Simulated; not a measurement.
# CdTe: interstitial F

Aim: put interstitial F into a supercell of CdTe (P6_3mc host), relax it, and see where its spin, its levels and any extra charge sit.

Program: an electronic-structure code. Level of theory: DFT PBE, scalar-relativistic, plane waves, PAW. These are calculated values, not measurements.

### Step 1. The starting structure

Symmetry: P6_3mc, No. 186, hexagonal system. The conventional cell has a = 4.633 Å, b = 4.633 Å, c = 7.602 Å, α = 90.00°, β = 90.00°, γ = 120.00°. Around Cd (site symmetry 3m) lie 4 Te at 2.84 to 2.85 Å. Te (site symmetry 3m) has 4 Cd at 2.84 to 2.85 Å in its first shell of neighbours.

Structure file:

```cif
data_structure
_symmetry_space_group_name_H-M 'P 1'
_symmetry_Int_Tables_number 1
_cell_length_a 11.0543
_cell_length_b 11.0543
_cell_length_c 15.8430
_cell_angle_alpha 109.270
_cell_angle_beta 109.270
_cell_angle_gamma 93.098
_cell_volume 1696.05
loop_
_atom_site_label
_atom_site_type_symbol
_atom_site_fract_x
_atom_site_fract_y
_atom_site_fract_z
_atom_site_occupancy
Cd1 Cd 0.83352 0.00018 0.83333 1
Cd2 Cd 0.33352 0.50018 0.83333 1
Cd3 Cd 0.50018 0.16685 0.66667 1
Cd4 Cd 0.00018 0.66685 0.66667 1
Cd5 Cd 0.16685 0.33352 0.50000 1
Cd6 Cd 0.66685 0.83352 0.50000 1
Cd7 Cd 0.83352 0.50018 0.33333 1
Cd8 Cd 0.33352 0.00018 0.33333 1
Cd9 Cd 0.50018 0.66685 0.16667 1
Cd10 Cd 0.00018 0.16685 0.16667 1
Cd11 Cd 0.16685 0.83352 0.00000 1
Cd12 Cd 0.66685 0.33352 0.00000 1
Cd13 Cd 0.25018 0.08352 0.83333 1
Cd14 Cd 0.75018 0.58352 0.83333 1
Cd15 Cd 0.91685 0.25018 0.66667 1
Cd16 Cd 0.41685 0.75018 0.66667 1
Cd17 Cd 0.58352 0.41685 0.50000 1
Cd18 Cd 0.08352 0.91685 0.50000 1
Cd19 Cd 0.25018 0.58352 0.33333 1
Cd20 Cd 0.75018 0.08352 0.33333 1
Cd21 Cd 0.91685 0.75018 0.16667 1
Cd22 Cd 0.41685 0.25018 0.16667 1
Cd23 Cd 0.58352 0.91685 0.00000 1
Cd24 Cd 0.08352 0.41685 0.00000 1
Te1 Te 0.02065 0.18732 0.83333 1
Te2 Te 0.52065 0.68732 0.83333 1
Te3 Te 0.68732 0.35398 0.66667 1
Te4 Te 0.18732 0.85398 0.66667 1
Te5 Te 0.35398 0.52065 0.50000 1
Te6 Te 0.85398 0.02065 0.50000 1
Te7 Te 0.02065 0.68732 0.33333 1
Te8 Te 0.52065 0.18732 0.33333 1
Te9 Te 0.68732 0.85398 0.16667 1
Te10 Te 0.18732 0.35398 0.16667 1
Te11 Te 0.35398 0.02065 0.00000 1
Te12 Te 0.85398 0.52065 0.00000 1
Te13 Te 0.43732 0.27065 0.83333 1
Te14 Te 0.93732 0.77065 0.83333 1
Te15 Te 0.10398 0.43732 0.66667 1
Te16 Te 0.60398 0.93732 0.66667 1
Te17 Te 0.77065 0.60398 0.50000 1
Te18 Te 0.27065 0.10398 0.50000 1
Te19 Te 0.43732 0.77065 0.33333 1
Te20 Te 0.93732 0.27065 0.33333 1
Te21 Te 0.10398 0.93732 0.16667 1
Te22 Te 0.60398 0.43732 0.16667 1
Te23 Te 0.77065 0.10398 0.00000 1
Te24 Te 0.27065 0.60398 0.00000 1
```

The runs take a perfect supercell of 48 atoms; the defect goes to fractional position (0.750, 0.167, 0.583).

### Step 2. The perfect supercell

File input.yaml:

```yaml
crystal:
  lattice:
    - [6.949901, -4.012527, 7.602432]
    - [-6.949901, 4.012527, 7.602432]
    - [-6.949901, -12.037581, -7.602431]
  atoms:
    - { symbol: Cd, position: [0.833515, 0.000182, 0.833333] }
    - { symbol: Cd, position: [0.333515, 0.500182, 0.833333] }
    - { symbol: Cd, position: [0.500183, 0.16685, 0.666667] }
    - { symbol: Cd, position: [0.000183, 0.66685, 0.666667] }
    - { symbol: Cd, position: [0.166849, 0.333516, 0.5] }
    - { symbol: Cd, position: [0.666849, 0.833516, 0.5] }
    - { symbol: Cd, position: [0.833515, 0.500182, 0.333333] }
    - { symbol: Cd, position: [0.333515, 0.000182, 0.333333] }
    - { symbol: Cd, position: [0.500183, 0.66685, 0.166667] }
    - { symbol: Cd, position: [0.000183, 0.16685, 0.166667] }
    - { symbol: Cd, position: [0.166849, 0.833516, 0.0] }
    - { symbol: Cd, position: [0.666849, 0.333516, 0.0] }
    - { symbol: Cd, position: [0.250182, 0.083515, 0.833333] }
    - { symbol: Cd, position: [0.750182, 0.583515, 0.833333] }
    - { symbol: Cd, position: [0.91685, 0.250183, 0.666667] }
    - { symbol: Cd, position: [0.41685, 0.750183, 0.666667] }
    - { symbol: Cd, position: [0.583516, 0.416849, 0.5] }
    - { symbol: Cd, position: [0.083516, 0.916849, 0.5] }
    - { symbol: Cd, position: [0.250182, 0.583515, 0.333333] }
    - { symbol: Cd, position: [0.750182, 0.083515, 0.333333] }
    - { symbol: Cd, position: [0.91685, 0.750183, 0.166667] }
    - { symbol: Cd, position: [0.41685, 0.250183, 0.166667] }
    - { symbol: Cd, position: [0.583516, 0.916849, 0.0] }
    - { symbol: Cd, position: [0.083516, 0.416849, 0.0] }
    - { symbol: Te, position: [0.02065, 0.187317, 0.833333] }
    - { symbol: Te, position: [0.52065, 0.687317, 0.833333] }
    - { symbol: Te, position: [0.687318, 0.353985, 0.666667] }
    - { symbol: Te, position: [0.187318, 0.853985, 0.666667] }
    - { symbol: Te, position: [0.353984, 0.520651, 0.5] }
    - { symbol: Te, position: [0.853984, 0.020651, 0.5] }
    - { symbol: Te, position: [0.02065, 0.687317, 0.333333] }
    - { symbol: Te, position: [0.52065, 0.187317, 0.333333] }
    - { symbol: Te, position: [0.687318, 0.853985, 0.166667] }
    - { symbol: Te, position: [0.187318, 0.353985, 0.166667] }
    - { symbol: Te, position: [0.353984, 0.020651, 0.0] }
    - { symbol: Te, position: [0.853984, 0.520651, 0.0] }
    - { symbol: Te, position: [0.437317, 0.27065, 0.833333] }
    - { symbol: Te, position: [0.937317, 0.77065, 0.833333] }
    - { symbol: Te, position: [0.103985, 0.437318, 0.666667] }
    - { symbol: Te, position: [0.603985, 0.937318, 0.666667] }
    - { symbol: Te, position: [0.770651, 0.603984, 0.5] }
    - { symbol: Te, position: [0.270651, 0.103984, 0.5] }
    - { symbol: Te, position: [0.437317, 0.77065, 0.333333] }
    - { symbol: Te, position: [0.937317, 0.27065, 0.333333] }
    - { symbol: Te, position: [0.103985, 0.937318, 0.166667] }
    - { symbol: Te, position: [0.603985, 0.437318, 0.166667] }
    - { symbol: Te, position: [0.770651, 0.103984, 0.0] }
    - { symbol: Te, position: [0.270651, 0.603984, 0.0] }
basis:
  ecutwfc: 420
  fft_grid_basis: typed
kpoints:
  mp_grid: { grid: [1, 1, 1] }
hamiltonian:
  xc: pbe
  pseudopotentials: { kind: paw }
scf:
  occupations: { method: gaussian, width: 0.05 }
output:
  forces: true
  stress: false
  eigenvalues: true
  bader: false
  write_density: true
  volumetric_format: npy
```

The run is started by

```bash
$ dft run input.yaml --threads 8 --pin off --max-ram 16384MiB --backend cpu --events-out ev --progress --plain --runs-dir out
```

Log, shortened:

```text
Warning: the atoms were moved onto the symmetric positions of the space group found under crystal.symmetry.tolerance 1.0e-5 (fractional; no operation is sought that the atoms, as they stand in a round, miss by more than twice it, and no atom is moved by as much as it), and the run uses [...]
Warning: RAYON_NUM_THREADS=8 ignored (pool sized by the plan → 8); use --threads N
[...]
Pseudopotentials: kind: paw
Pseudopotential: Cd, paw, valence charge 20, recommended cutoff 420 eV (normal), Cd.paw
Pseudopotential: Te, paw, valence charge 16, recommended cutoff 420 eV (normal), Te.paw
Functional definition: PBE
[...]
Crystal: 48 atoms, lattice volume = 1696.052 Å³
Basis set: ecut = 420 eV, 33185 PW (Γ), exchange–correlation on 150×150×216 points (8 copies of the dense FFT grid, shifted against one another)
[...]
k-points: 1
[...]
SCF iter   1: F=—  HF=-365647.117882 eV  |F-HF|=—  |Δ(HF+E_count)|=         —  Δρ=1.35e-3  dr2=6.93e-2  ethr=1.77e-3  ⟨swp⟩=6.0  Hψ=1848  notcnv=0  defer=35
[...]
SCF iter   8: F=-365647.115073 eV  HF=-365647.115073 eV  |F-HF|=5.61e-8  |Δ(HF+E_count)|=   3.45e-7  Δρ=7.42e-7  dr2=1.45e-8  ethr=1.16e-11  ⟨swp⟩=11.0  Hψ=2529  notcnv=0
[...]
SCF converged after 8 iterations
Free energy (F): -365647.115073 eV
[...]
E sigma→0 (E₀):  -365647.115073 eV
Fermi energy:    7.310375 eV
[...]
--- Forces (eV/Å), atoms counted from 1 ---
  atom   1  Cd     0.03341570    -0.01929257    -0.01193366
  atom   2  Cd     0.03341570    -0.01929257    -0.01193366
  atom   3  Cd     0.03341570    -0.01929257    -0.01193366
  atom   4  Cd     0.03341570    -0.01929257    -0.01193366
  atom   5  Cd     0.03341570    -0.01929257    -0.01193366
  atom   6  Cd     0.03341570    -0.01929257    -0.01193366
  atom   7  Cd     0.03341570    -0.01929257    -0.01193366
  atom   8  Cd     0.03341570    -0.01929257    -0.01193366
[...]
--- Band table (eV) ---
[...]
```

Run time: 7.8 s. Hardware: 8 threads of Intel Xeon Platinum 8488C (Sapphire Rapids), shared host; peak memory 2.6 GiB.

(Part 1 of 4 ends here.)
